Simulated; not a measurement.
# H5InOSi: a spread of methods and bases, part 2 of 2

Gaussian basis; the settings change from run to run.

## 7. B3LYP5/def2-mTZVP

Options: relativity set to scalar.

The input, in.yaml:

```yaml
crystal:
  periodic: [false, false, false]
  atoms:
    - {symbol: O, position_ang: [-1.538053, 0.493601, -0.425237]}
    - {symbol: In, position_ang: [-1.037021, 1.719559, -1.974436]}
    - {symbol: Si, position_ang: [0.977021, -0.518544, 0.488853]}
    - {symbol: H, position_ang: [-2.422049, 0.335629, -0.089640]}
    - {symbol: H, position_ang: [1.188703, 0.386398, -0.678877]}
    - {symbol: H, position_ang: [0.403139, 0.220595, 1.634652]}
    - {symbol: H, position_ang: [2.338085, -0.989164, 0.885293]}
    - {symbol: H, position_ang: [0.182175, -1.705073, 0.103494]}
basis:
  gaussian: {orbitals: def2-mTZVP}
hamiltonian: {xc: {name: B3LYP5}, pseudopotentials: {relativity: scalar}}
output: {forces: true}
```

On the command line:

```console
dft run in.yaml --threads 2 --pin off --events-out ev --progress --plain --max-ram 4352MiB
```

Standard output:

```text
Functional definition: B3LYP5
  name "B3LYP5"
  cite "Stephens, Devlin, Chabalowski & Frisch, J. Phys. Chem. 98, 11623 (1994) doi:10.1021/j100096a001"
  cite "Becke, Phys. Rev. A 38, 3098 (1988) doi:10.1103/PhysRevA.38.3098"
  cite "Lee, Yang & Parr, Phys. Rev. B 37, 785 (1988) doi:10.1103/PhysRevB.37.785"
  cite "Vosko, Wilk & Nusair, Can. J. Phys. 58, 1200 (1980) doi:10.1139/p80-159"
  parameter a0 = 0.2
  parameter ax = 0.72
  parameter ac = 0.81
  exchange = (1 - a0 - ax)*slater_x + ax*b88_x + a0*exact_x
  correlation = (1 - ac)*vwn5_c + ac*lyp_c
1011 factors; integrals over basis functions are off by at most 1.0e-3 eV
mean field evaluation 1: about -15187.0468 eV, gradient 6.8e1 eV
mean field evaluation 2: about -15054.9781 eV, gradient 1.9e2 eV
mean field evaluation 4: about -15195.2096 eV, gradient 4.9e0 eV
mean field evaluation 8: about -15195.3374 eV, gradient 4.8e-1 eV
mean field evaluation 16: about -15195.3378 eV, gradient 8.7e-5 eV
mean field -15195.33781959 eV, -558.4183651001 hartree, gradient 1.8e-5 eV, S^2 0.000000; 0 other end points of the search recorded, 0 dependent functions left out
the calculation of the forces begins
reference -15195.33808917 eV, -558.4183750069 hartree; 24, 24 occupied and 73, 73 virtual orbitals, 1011 factors
Total energy: -15195.33808917 eV, -558.4183750069 hartree
Relativity: scalar
Atom 0 at    -1.538053     0.493601    -0.425237 Å, force     0.174506    -0.199364     0.207582 eV/Å
Atom 1 at    -1.037021     1.719559    -1.974436 Å, force     0.074228     0.354472    -0.440368 eV/Å
Atom 2 at     0.977021    -0.518544     0.488853 Å, force     0.084247    -0.050710     0.050351 eV/Å
Atom 3 at    -2.422049     0.335629    -0.089640 Å, force    -0.372337    -0.067673     0.142022 eV/Å
Atom 4 at     1.188703     0.386398    -0.678877 Å, force    -0.006615    -0.057506     0.073861 eV/Å
Atom 5 at     0.403139     0.220595     1.634652 Å, force     0.045068    -0.042669    -0.046937 eV/Å
Atom 6 at     2.338085    -0.989164     0.885293 Å, force    -0.054682     0.015038    -0.011430 eV/Å
Atom 7 at     0.182175    -1.705073     0.103494 Å, force     0.055585     0.048412     0.024918 eV/Å
Dipole moment:    -0.297235     0.274939    -0.285353 e Å
```

Wall time 2.1 s (2 threads of AMD EPYC 7B13, shared host).

Largest force 0.570 eV/Å, dipole 2.38 D.

## 8. HSE06/def2-TZVP

This run has atoms shaken by 0.08 Å.

The input, in.yaml:

```yaml
crystal:
  periodic: [false, false, false]
  atoms:
    - {symbol: O, position_ang: [-1.582353, 0.629525, -0.402234]}
    - {symbol: In, position_ang: [-1.145766, 1.687121, -1.899297]}
    - {symbol: Si, position_ang: [0.941068, -0.511891, 0.638686]}
    - {symbol: H, position_ang: [-2.411177, 0.358321, -0.213419]}
    - {symbol: H, position_ang: [1.202977, 0.429441, -0.651340]}
    - {symbol: H, position_ang: [0.463295, 0.148366, 1.699421]}
    - {symbol: H, position_ang: [2.285955, -0.979109, 0.964707]}
    - {symbol: H, position_ang: [0.195288, -1.764777, 0.057904]}
basis:
  gaussian: {orbitals: def2-TZVP}
hamiltonian: {xc: {name: HSE06}}
output: {forces: true}
```

The command is unchanged.

Standard output:

```text
Functional definition: HSE06
  name "HSE06"
  cite "Heyd, Scuseria & Ernzerhof, J. Chem. Phys. 118, 8207 (2003) doi:10.1063/1.1564060"
  cite "Krukau, Vydrov, Izmaylov & Scuseria, J. Chem. Phys. 125, 224106 (2006) doi:10.1063/1.2404663"
  cite "Heyd & Scuseria, J. Chem. Phys. 120, 7274 (2004) doi:10.1063/1.1668634"
  cite "Ernzerhof & Perdew, J. Chem. Phys. 109, 3313 (1998) doi:10.1063/1.476928"
  cite "Perdew, Burke & Ernzerhof, Phys. Rev. Lett. 77, 3865 (1996) doi:10.1103/PhysRevLett.77.3865"
  parent pbe
  parameter a = 0.25
  parameter omega = 0.11/bohr
  # The whole range is PBE's own exchange, as in plane waves. The composition of these papers is wPBEh.
  exchange = pbe_x - a*pbe_x_sr(omega) + a*exact_x_sr(omega)
  correlation = pbe_c
1120 factors; their error is unknown
82 factors; integrals over basis functions are off by at most 9.8e-7 eV
mean field evaluation 1: about -15167.4466 eV, gradient 6.5e1 eV
mean field evaluation 2: about -15066.9995 eV, gradient 1.9e2 eV
mean field evaluation 4: about -15174.7111 eV, gradient 6.9e0 eV
mean field evaluation 8: about -15174.7977 eV, gradient 1.6e-1 eV
mean field evaluation 16: about -15174.8879 eV, gradient 2.0e-4 eV
mean field -15174.88791693 eV, -557.6668450388 hartree, gradient 4.3e-5 eV, S^2 0.000000; 0 other end points of the search recorded, 0 dependent functions left out
the calculation of the forces begins
reference -15174.88796681 eV, -557.6668468717 hartree; 24, 24 occupied and 124, 124 virtual orbitals, 1120 factors
Total energy: -15174.88796681 eV, -557.6668468717 hartree
Atom 0 at    -1.582353     0.629525    -0.402234 Å, force     3.140757    -0.492961     1.637865 eV/Å
Atom 1 at    -1.145766     1.687121    -1.899297 Å, force     0.934161     1.943945    -2.730240 eV/Å
Atom 2 at     0.941068    -0.511891     0.638686 Å, force     0.999005    -1.759228    -5.191714 eV/Å
Atom 3 at    -2.411177     0.358321    -0.213419 Å, force    -4.102687    -1.469860     1.153842 eV/Å
Atom 4 at     1.202977     0.429441    -0.651340 Å, force    -0.317274    -0.778116     1.410409 eV/Å
Atom 5 at     0.463295     0.148366     1.699421 Å, force    -1.567432     1.685151     2.710187 eV/Å
Atom 6 at     2.285955    -0.979109     0.964707 Å, force     0.520564    -0.218191     0.251500 eV/Å
Atom 7 at     0.195288    -1.764777     0.057904 Å, force     0.392906     1.089261     0.758151 eV/Å
Dipole moment:    -0.364301     0.097945    -0.060522 e Å
```

Run time: 2.9 s. Hardware: 2 threads of AMD EPYC 7B13, shared host; peak memory 0.34 GiB.

Largest force 5.572 eV/Å, dipole 1.84 D.

## 9. RPBE/def2-TZVP

Options: density fitting with def2-universal-jkfit.

The input, in.yaml:

```yaml
crystal:
  periodic: [false, false, false]
  atoms:
    - {symbol: O, position_ang: [-1.538053, 0.493601, -0.425237]}
    - {symbol: In, position_ang: [-1.037021, 1.719559, -1.974436]}
    - {symbol: Si, position_ang: [0.977021, -0.518544, 0.488853]}
    - {symbol: H, position_ang: [-2.422049, 0.335629, -0.089640]}
    - {symbol: H, position_ang: [1.188703, 0.386398, -0.678877]}
    - {symbol: H, position_ang: [0.403139, 0.220595, 1.634652]}
    - {symbol: H, position_ang: [2.338085, -0.989164, 0.885293]}
    - {symbol: H, position_ang: [0.182175, -1.705073, 0.103494]}
basis:
  gaussian: {orbitals: def2-TZVP, fitting: {mean_field: def2-universal-jkfit}}
hamiltonian: {xc: {name: RPBE}}
```

Same command.

Standard output:

```text
Functional definition: RPBE
  name "RPBE"
  cite "Hammer, Hansen & Nørskov, Phys. Rev. B 59, 7413 (1999) doi:10.1103/PhysRevB.59.7413"
  cite "Perdew, Burke & Ernzerhof, Phys. Rev. Lett. 77, 3865 (1996) doi:10.1103/PhysRevLett.77.3865"
  parameter kappa = 0.804
  parameter beta = 0.06672455060314922
  exchange = rpbe_x(kappa = kappa, mu = beta*pi^2/3)
  correlation = pbe_c(beta = beta)
513 factors; integrals over basis functions are off by at most 8.8e-1 eV
mean field evaluation 1: about -15173.2056 eV, gradient 7.2e1 eV
mean field evaluation 2: about -15001.4961 eV, gradient 2.1e2 eV
mean field evaluation 4: about -15182.4109 eV, gradient 1.5e1 eV
mean field evaluation 8: about -15182.8247 eV, gradient 2.1e-1 eV
mean field evaluation 16: about -15182.8238 eV, gradient 3.3e-5 eV
mean field -15182.82376642 eV, -557.9584821283 hartree, gradient 3.3e-5 eV, S^2 0.000000; 0 other end points of the search recorded, 0 dependent functions left out
reference -15182.82381964 eV, -557.9584840843 hartree; 24, 24 occupied and 124, 124 virtual orbitals, 513 factors
Total energy: -15182.82381964 eV, -557.9584840843 hartree
```

Wall time 1.2 s (2 threads of AMD EPYC 7B13, shared host).

## 10. PBE-QIDH/ANO-RCC-VTZP

Edit in.yaml of step 9 so:

```diff
@@ -12,3 +12,4 @@
 basis:
-  gaussian: {orbitals: def2-TZVP, fitting: {mean_field: def2-universal-jkfit}}
-hamiltonian: {xc: {name: RPBE}}
+  gaussian: {orbitals: ANO-RCC-VTZP}
+hamiltonian: {xc: {name: PBE-QIDH}}
+output: {forces: true}
```

Same command.

Standard output:

```text
Functional definition: PBE-QIDH
  name "PBE-QIDH"
  cite "Brémond, Sancho-García, Pérez-Jiménez & Adamo, J. Chem. Phys. 141, 031101 (2014) doi:10.1063/1.4890314"
  cite "Perdew, Burke & Ernzerhof, Phys. Rev. Lett. 77, 3865 (1996) doi:10.1103/PhysRevLett.77.3865"
  parameter a = 3^(-1/3)
  parameter c = 1/3
  exchange = (1 - a)*pbe_x + a*exact_x
  correlation = (1 - c)*pbe_c + c*(mp2_os + mp2_ss)
1336 factors; integrals over basis functions are off by at most 8.8e-4 eV
mean field evaluation 1: about -170007.1557 eV, gradient 5.2e1 eV
mean field evaluation 2: about -170007.2585 eV, gradient 5.2e1 eV
mean field evaluation 4: about -170012.4386 eV, gradient 4.2e0 eV
mean field evaluation 8: about -170012.5065 eV, gradient 4.2e-1 eV
mean field evaluation 16: about -170012.5072 eV, gradient 1.6e-4 eV
mean field -170012.50719513 eV, -6247.8444008047 hartree, gradient 8.1e-6 eV, S^2 0.000000; 0 other end points of the search recorded, 0 dependent functions left out
24 core orbitals not correlated: weight in the atoms' cores, before any rotation towards them, 1.000 or more for the frozen orbitals, at most 0.000 for the correlated occupied ones
reference -170012.50722132 eV, -6247.8444017670 hartree; 14, 14 occupied and 164, 164 virtual orbitals, 1336 factors
second order -26.68130278 eV of doubles, -0.00000000 eV of singles
the calculation of the forces begins
Total energy: -170021.40098891 eV, -6248.1712416977 hartree
Relativity: scalar
Atom 0 at    -1.538053     0.493601    -0.425237 Å, force    -0.176540     0.064097    -0.044613 eV/Å
Atom 1 at    -1.037021     1.719559    -1.974436 Å, force    -0.056044    -0.112905     0.142833 eV/Å
Atom 2 at     0.977021    -0.518544     0.488853 Å, force     0.046217    -0.019891     0.017996 eV/Å
Atom 3 at    -2.422049     0.335629    -0.089640 Å, force     0.235148     0.053727    -0.104626 eV/Å
Atom 4 at     1.188703     0.386398    -0.678877 Å, force    -0.040504    -0.092322     0.122444 eV/Å
Atom 5 at     0.403139     0.220595     1.634652 Å, force     0.055508    -0.079587    -0.129127 eV/Å
Atom 6 at     2.338085    -0.989164     0.885293 Å, force    -0.143940     0.052227    -0.045339 eV/Å
Atom 7 at     0.182175    -1.705073     0.103494 Å, force     0.080154     0.134654     0.040432 eV/Å
Dipole moment:    -0.295991     0.297940    -0.313488 e Å
```

Run time: 35 s. Hardware: 2 threads of AMD EPYC 7B13, shared host; peak memory 0.79 GiB.

Largest force 0.263 eV/Å, dipole 2.52 D.

## 11. The runs in one table

| level | charge | multiplicity | geometry | functions | energy (eV) | time |
| --- | --- | --- | --- | --- | --- | --- |
| PBEsol/def2-mTZVPP | 0 | 1 | relaxed | 112 | -15146.882 | 1.3 s |
| SVWN5/def2-TZVP | 0 | 1 | shaken | 148 | -15098.482 | 6.5 s |
| B2PLYP/def2-SVP | 0 | 1 | shaken | 83 | -15157.323 | 5.5 s |
| RPA/def2-SVPD | 0 | 1 | relaxed | 119 | -15137.237 | 2 s |
| B97/def2-SVPD | 0 | 1 | shaken | 119 | -15174.559 | 5.5 s |
| B3LYP5/def2-mTZVP | 0 | 1 | relaxed | 97 | -15195.338 | 2.1 s |
| HSE06/def2-TZVP | 0 | 1 | shaken | 148 | -15174.888 | 2.9 s |
| RPBE/def2-TZVP | 0 | 1 | relaxed | 148 | -15182.824 | 1.2 s |
| PBE-QIDH/ANO-RCC-VTZP | 0 | 1 | relaxed | 202 | -170021.401 | 35 s |

## 12. Outcome

What follows sums up all 2 parts.

| quantity | value |
| --- | --- |
| runs | 9 |
| quickest | RPBE/def2-TZVP, 1.2 s |
| slowest | PBE-QIDH/ANO-RCC-VTZP, 35 s |
| spread of total energies, same state and geometry | 154884.2 eV |
| dipole, same state and geometry | 2.24 to 2.52 D |

What this shows: PBE-QIDH/ANO-RCC-VTZP took 29 times as long as RPBE/def2-TZVP. The jobs differ in tasks and options as well as level. Total energies at one charge and spin differ by 154884 eV between levels, so only differences within one level mean anything. Some of these runs are scalar-relativistic and others not, which shifts the totals of all-electron atoms past neon by eV; core potentials, where a basis has them, take the core out of the total altogether. At the PBE0-D4/def2-TZVP geometry and in the same state, runs without warnings or point charges leave forces up to 0.70 eV/Å (PBEsol/def2-mTZVPP), against 206.8 eV/Å where the atoms were moved. At that geometry and state the dipole changes by 12 % between the lowest and highest value.
